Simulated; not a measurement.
# C₂H₆GaNO: a spread of methods and bases, part 2 of 2

Gaussian basis; the settings change from run to run. Earlier steps stand in the parts before.

## Step 7: wB97/pcseg-2

This run has relativity set to scalar.

Input file in.yaml:

```yaml
crystal:
  periodic: [false, false, false]
  atoms:
    - {symbol: N, position_ang: [0.146360, 0.666631, 0.813993]}
    - {symbol: C, position_ang: [-0.091565, -0.757850, 0.965815]}
    - {symbol: C, position_ang: [-0.255549, -1.454886, -0.171284]}
    - {symbol: O, position_ang: [-0.212569, -0.929037, -1.368007]}
    - {symbol: Ga, position_ang: [0.109728, 0.936705, -1.275274]}
    - {symbol: H, position_ang: [1.039779, 0.947218, 1.206790]}
    - {symbol: H, position_ang: [-0.570030, 1.222932, 1.270634]}
    - {symbol: H, position_ang: [-0.126615, -1.189869, 1.955088]}
    - {symbol: H, position_ang: [-0.437482, -2.528913, -0.123363]}
    - {symbol: H, position_ang: [-1.176696, 1.778373, -1.582657]}
    - {symbol: H, position_ang: [1.574630, 1.308686, -1.691745]}
basis:
  gaussian: {orbitals: pcseg-2}
hamiltonian: {xc: {name: wB97}, pseudopotentials: {relativity: scalar}}
```

Launch:

```bash
dft run in.yaml --threads 4 --pin off --events-out ev --progress --plain --max-ram 10444MiB
```

Log (excerpt; [...] marks lines left out):

```text
Functional definition: wB97
  name "wB97"
  cite "Chai & Head-Gordon, J. Chem. Phys. 128, 084106 (2008) doi:10.1063/1.2834918"
  cite "Becke, J. Chem. Phys. 107, 8554 (1997) doi:10.1063/1.475007"
[...]
  # The coefficients of nought are those of the uniform gas.
[...]
      + integral(e_c_pw_opposite_spin*poly(b97_u_opposite, 1, cos1, cos2, cos3, cos4))
1316 factors; their error is unknown
423 factors; integrals over basis functions are off by at most 2.4e-5 eV
[...]
mean field -58508.68375818 eV, -2150.1544695029 hartree, gradient 2.3e-5 eV, S^2 0.000000; 0 other end points of the search recorded, 0 dependent functions left out
reference -58508.68374389 eV, -2150.1544689776 hartree; 32, 32 occupied and 215, 215 virtual orbitals, 1316 factors
Total energy: -58508.68374389 eV, -2150.1544689776 hartree
Relativity: scalar
```

Run time: 3.4 s. Hardware: 4 threads of Intel Xeon 6975P-C, shared host; peak memory 0.53 GiB.

## Step 8: B3LYP5/pcseg-2

Set apart from the defaults: atoms shaken by 0.15 Å, high accuracy.

Input file in.yaml:

```yaml
crystal:
  periodic: [false, false, false]
  atoms:
    - {symbol: N, position_ang: [0.204575, 0.734866, 0.837323]}
    - {symbol: C, position_ang: [0.179582, -0.659168, 0.989362]}
    - {symbol: C, position_ang: [-0.020846, -1.447143, -0.191843]}
    - {symbol: O, position_ang: [-0.422922, -0.900848, -1.355090]}
    - {symbol: Ga, position_ang: [-0.087788, 1.009098, -1.444003]}
    - {symbol: H, position_ang: [1.044553, 0.853025, 1.195445]}
    - {symbol: H, position_ang: [-0.590263, 1.446540, 1.140466]}
    - {symbol: H, position_ang: [-0.183807, -1.264187, 1.801315]}
    - {symbol: H, position_ang: [-0.416624, -2.486379, -0.112971]}
    - {symbol: H, position_ang: [-1.503588, 1.811810, -1.576280]}
    - {symbol: H, position_ang: [1.525428, 1.105528, -1.672164]}
basis:
  gaussian: {orbitals: pcseg-2}
hamiltonian: {xc: {name: B3LYP5}}
accuracy: high
output: {forces: true}
```

Same command.

Log (excerpt; [...] marks lines left out):

```text
Functional definition: B3LYP5
  name "B3LYP5"
  cite "Stephens, Devlin, Chabalowski & Frisch, J. Phys. Chem. 98, 11623 (1994) doi:10.1021/j100096a001"
  cite "Becke, Phys. Rev. A 38, 3098 (1988) doi:10.1103/PhysRevA.38.3098"
  cite "Lee, Yang & Parr, Phys. Rev. B 37, 785 (1988) doi:10.1103/PhysRevB.37.785"
  cite "Vosko, Wilk & Nusair, Can. J. Phys. 58, 1200 (1980) doi:10.1139/p80-159"
[...]
4488 factors; integrals over basis functions are off by at most 1.1e-8 eV
[...]
mean field -58083.58456285 eV, -2134.5323622170 hartree, gradient 7.7e-8 eV, S^2 0.000000; 0 other end points of the search recorded, 0 dependent functions left out
[...]
reference -58083.58460897 eV, -2134.5323639120 hartree; 32, 32 occupied and 215, 215 virtual orbitals, 4488 factors
Total energy: -58083.58460897 eV, -2134.5323639120 hartree
[...]
Atom 1 at     0.179582    -0.659168     0.989362 Å, force    -2.023887    -4.697070    -3.499701 eV/Å
Atom 2 at    -0.020846    -1.447143    -0.191843 Å, force    -2.855566     2.287782     1.256440 eV/Å
Atom 3 at    -0.422922    -0.900848    -1.355090 Å, force     1.336970     0.072790     0.565868 eV/Å
Atom 4 at    -0.087788     1.009098    -1.444003 Å, force     0.542398    -0.686074     0.768396 eV/Å
Atom 5 at     1.044553     0.853025     1.195445 Å, force     4.648908     2.903783     2.014788 eV/Å
Atom 6 at    -0.590263     1.446540     1.140466 Å, force     2.093127    -2.355657    -0.011952 eV/Å
Atom 7 at    -0.183807    -1.264187     1.801315 Å, force     0.513472     0.589369     1.122480 eV/Å
Atom 8 at    -0.416624    -2.486379    -0.112971 Å, force     1.279721     0.422950     0.154886 eV/Å
Atom 9 at    -1.503588     1.811810    -1.576280 Å, force     0.987257    -0.324875    -0.074925 eV/Å
Atom 10 at     1.525428     1.105528    -1.672164 Å, force    -0.972887     0.359996    -0.320076 eV/Å
Dipole moment:    -0.080934     0.392783     0.472353 e Å
```

It took 13 s on 4 threads of Intel Xeon 6975P-C, shared host; peak memory 1.9 GiB.

Largest force 6.197 eV/Å, dipole 2.98 D.

## Step 9: r2SCAN50/def2-SVPD

This run has D3(BJ) dispersion.

Input file in.yaml:

```yaml
crystal:
  periodic: [false, false, false]
  atoms:
    - {symbol: N, position_ang: [0.146360, 0.666631, 0.813993]}
    - {symbol: C, position_ang: [-0.091565, -0.757850, 0.965815]}
    - {symbol: C, position_ang: [-0.255549, -1.454886, -0.171284]}
    - {symbol: O, position_ang: [-0.212569, -0.929037, -1.368007]}
    - {symbol: Ga, position_ang: [0.109728, 0.936705, -1.275274]}
    - {symbol: H, position_ang: [1.039779, 0.947218, 1.206790]}
    - {symbol: H, position_ang: [-0.570030, 1.222932, 1.270634]}
    - {symbol: H, position_ang: [-0.126615, -1.189869, 1.955088]}
    - {symbol: H, position_ang: [-0.437482, -2.528913, -0.123363]}
    - {symbol: H, position_ang: [-1.176696, 1.778373, -1.582657]}
    - {symbol: H, position_ang: [1.574630, 1.308686, -1.691745]}
basis:
  gaussian: {orbitals: def2-SVPD}
hamiltonian: {xc: {name: r2SCAN50}, dispersion: d3bj}
output: {forces: true}
```

Same command.

Log (excerpt; [...] marks lines left out):

```text
Warning: the engine holds no damping parameters fitted to this dispersion correction and functional, so the run takes those fitted to r2scan50 beside the three-body term, which d3bj leaves out (hamiltonian.dispersion, under Limitations)
Functional definition: r2SCAN50
  name "r2SCAN50"
  cite "Bursch, Neugebauer, Ehlert & Grimme, J. Chem. Phys. 156, 134105 (2022) doi:10.1063/5.0086040"
  cite "Furness, Kaplan, Ning, Perdew & Sun, J. Phys. Chem. Lett. 11, 8208 (2020) doi:10.1021/acs.jpclett.0c02405"
  cite "Furness, Kaplan, Ning, Perdew & Sun, J. Phys. Chem. Lett. 11, 9248 (2020) doi:10.1021/acs.jpclett.0c03077"
  parent r2scan
[...]
1656 factors; integrals over basis functions are off by at most 1.3e-3 eV
[...]
mean field -58070.52745932 eV, -2134.0525225129 hartree, gradient 3.2e-5 eV, S^2 0.000000; 0 other end points of the search recorded, 0 dependent functions left out
[...]
Atom 0 at     0.146360     0.666631     0.813993 Å, force    -0.005374    -0.054135     0.095480 eV/Å
Atom 1 at    -0.091565    -0.757850     0.965815 Å, force     0.027753     0.226555    -0.281496 eV/Å
Atom 2 at    -0.255549    -1.454886    -0.171284 Å, force     0.007437     0.125236    -0.357012 eV/Å
Atom 3 at    -0.212569    -0.929037    -1.368007 Å, force     0.052558     0.144532     0.711394 eV/Å
Atom 4 at     0.109728     0.936705    -1.275274 Å, force    -0.025320    -0.149499     0.005917 eV/Å
Atom 5 at     1.039779     0.947218     1.206790 Å, force    -0.249400    -0.086481    -0.113181 eV/Å
Atom 6 at    -0.570030     1.222932     1.270634 Å, force     0.196842    -0.163003    -0.130884 eV/Å
Atom 7 at    -0.126615    -1.189869     1.955088 Å, force    -0.002985    -0.008294    -0.040826 eV/Å
Atom 8 at    -0.437482    -2.528913    -0.123363 Å, force     0.015668     0.086744     0.021134 eV/Å
Atom 9 at    -1.176696     1.778373    -1.582657 Å, force     0.161290    -0.089765     0.038009 eV/Å
Atom 10 at     1.574630     1.308686    -1.691745 Å, force    -0.178469    -0.031890     0.051465 eV/Å
Dipole moment:     0.072706     0.230229     0.841659 e Å
```

Wall time 2.8 s (4 threads of Intel Xeon 6975P-C, shared host); peak memory 0.56 GiB.

Largest force 0.728 eV/Å, dipole 4.21 D.

## Step 10: r2SCANh/cc-pVDZ

Options: density fitting with def2-universal-jkfit, relativity set to scalar, high accuracy, the search for lower states set to light.

in.yaml: that of step 9 with these lines changed.

```diff
@@ -15,4 +15,5 @@
 basis:
-  gaussian: {orbitals: def2-SVPD}
-hamiltonian: {xc: {name: r2SCAN50}, dispersion: d3bj}
-output: {forces: true}
+  gaussian: {orbitals: cc-pVDZ, fitting: {mean_field: def2-universal-jkfit}}
+hamiltonian: {xc: {name: r2SCANh}, pseudopotentials: {relativity: scalar}}
+accuracy: high
+scf: {lower_state_search: light}
```

Launched as before.

Log (excerpt; [...] marks lines left out):

```text
Functional definition: r2SCANh
  name "r2SCANh"
  cite "Bursch, Neugebauer, Ehlert & Grimme, J. Chem. Phys. 156, 134105 (2022) doi:10.1063/5.0086040"
  cite "Furness, Kaplan, Ning, Perdew & Sun, J. Phys. Chem. Lett. 11, 8208 (2020) doi:10.1021/acs.jpclett.0c02405"
  cite "Furness, Kaplan, Ning, Perdew & Sun, J. Phys. Chem. Lett. 11, 9248 (2020) doi:10.1021/acs.jpclett.0c03077"
  parent r2scan
[...]
678 factors; integrals over basis functions are off by at most 3.5e-1 eV
[...]
mean field -58494.59189449 eV, -2149.6366030639 hartree, gradient 2.8e-8 eV, S^2 0.000000; 0 other end points of the search recorded, 0 dependent functions left out
reference -58494.59189541 eV, -2149.6366030978 hartree; 32, 32 occupied and 81, 81 virtual orbitals, 678 factors
Total energy: -58494.59189541 eV, -2149.6366030978 hartree
Relativity: scalar
```

Run time: 2.5 s. Hardware: 4 threads of Intel Xeon 6975P-C, shared host; peak memory 0.48 GiB.

## Step 11: All runs side by side

| level | charge | multiplicity | geometry | functions | energy (eV) | time |
| --- | --- | --- | --- | --- | --- | --- |
| B97/def2-mTZVP | 0 | 1 | relaxed | 135 | -58084.441 | 1.6 s |
| rPW86-PBE/ANO-RCC-VTZP | 0 | 1 | relaxed | 247 | -58647.025 | 4.1 s |
| CAM-B3LYP/aug-pcseg-2 | 1 | 2 | relaxed, point charge | 381 | -58085.544 | 28 s |
| SPW92/def2-SVP | 0 | 1 | relaxed | 118 | -57947.106 | 1.9 s |
| B3LYP/x2c-TZVPPall | 0 | 1 | relaxed | 256 | -58612.049 | 2.5 s |
| wB97/pcseg-2 | 0 | 1 | relaxed | 247 | -58508.684 | 3.4 s |
| B3LYP5/pcseg-2 | 0 | 1 | shaken | 247 | -58083.585 | 13 s |
| r2SCAN50/def2-SVPD | 0 | 1 | relaxed | 169 | -58070.611 | 2.8 s |
| r2SCANh/cc-pVDZ | 0 | 1 | relaxed | 113 | -58494.592 | 2.5 s |

## Step 12: What came out

This closing draws on all 2 parts.

| quantity | value |
| --- | --- |
| runs | 9 |
| quickest | B97/def2-mTZVP, 1.6 s |
| slowest | CAM-B3LYP/aug-pcseg-2, 28 s |
| spread of total energies, same state and geometry | 699.9 eV |
| dipole, same state and geometry | 4.00 to 4.21 D |

In words: Run time spans a factor of 17, from B97/def2-mTZVP to CAM-B3LYP/aug-pcseg-2. The jobs differ in tasks and options as well as level. Total energies at one charge and spin differ by 700 eV between levels, so only differences within one level mean anything. Some of these runs are scalar-relativistic and others not, which shifts the totals of all-electron atoms past neon by several eV an atom and more; core potentials, where a basis has them, take the core out of the total altogether. At the PBE0-D4/def2-TZVP geometry and in the same state, the sound runs without point charges leave forces up to 1.17 eV/Å (SPW92/def2-SVP), against 6.2 eV/Å where the atoms were moved. At that geometry and state the dipole changes by 5 % between the lowest and highest value.
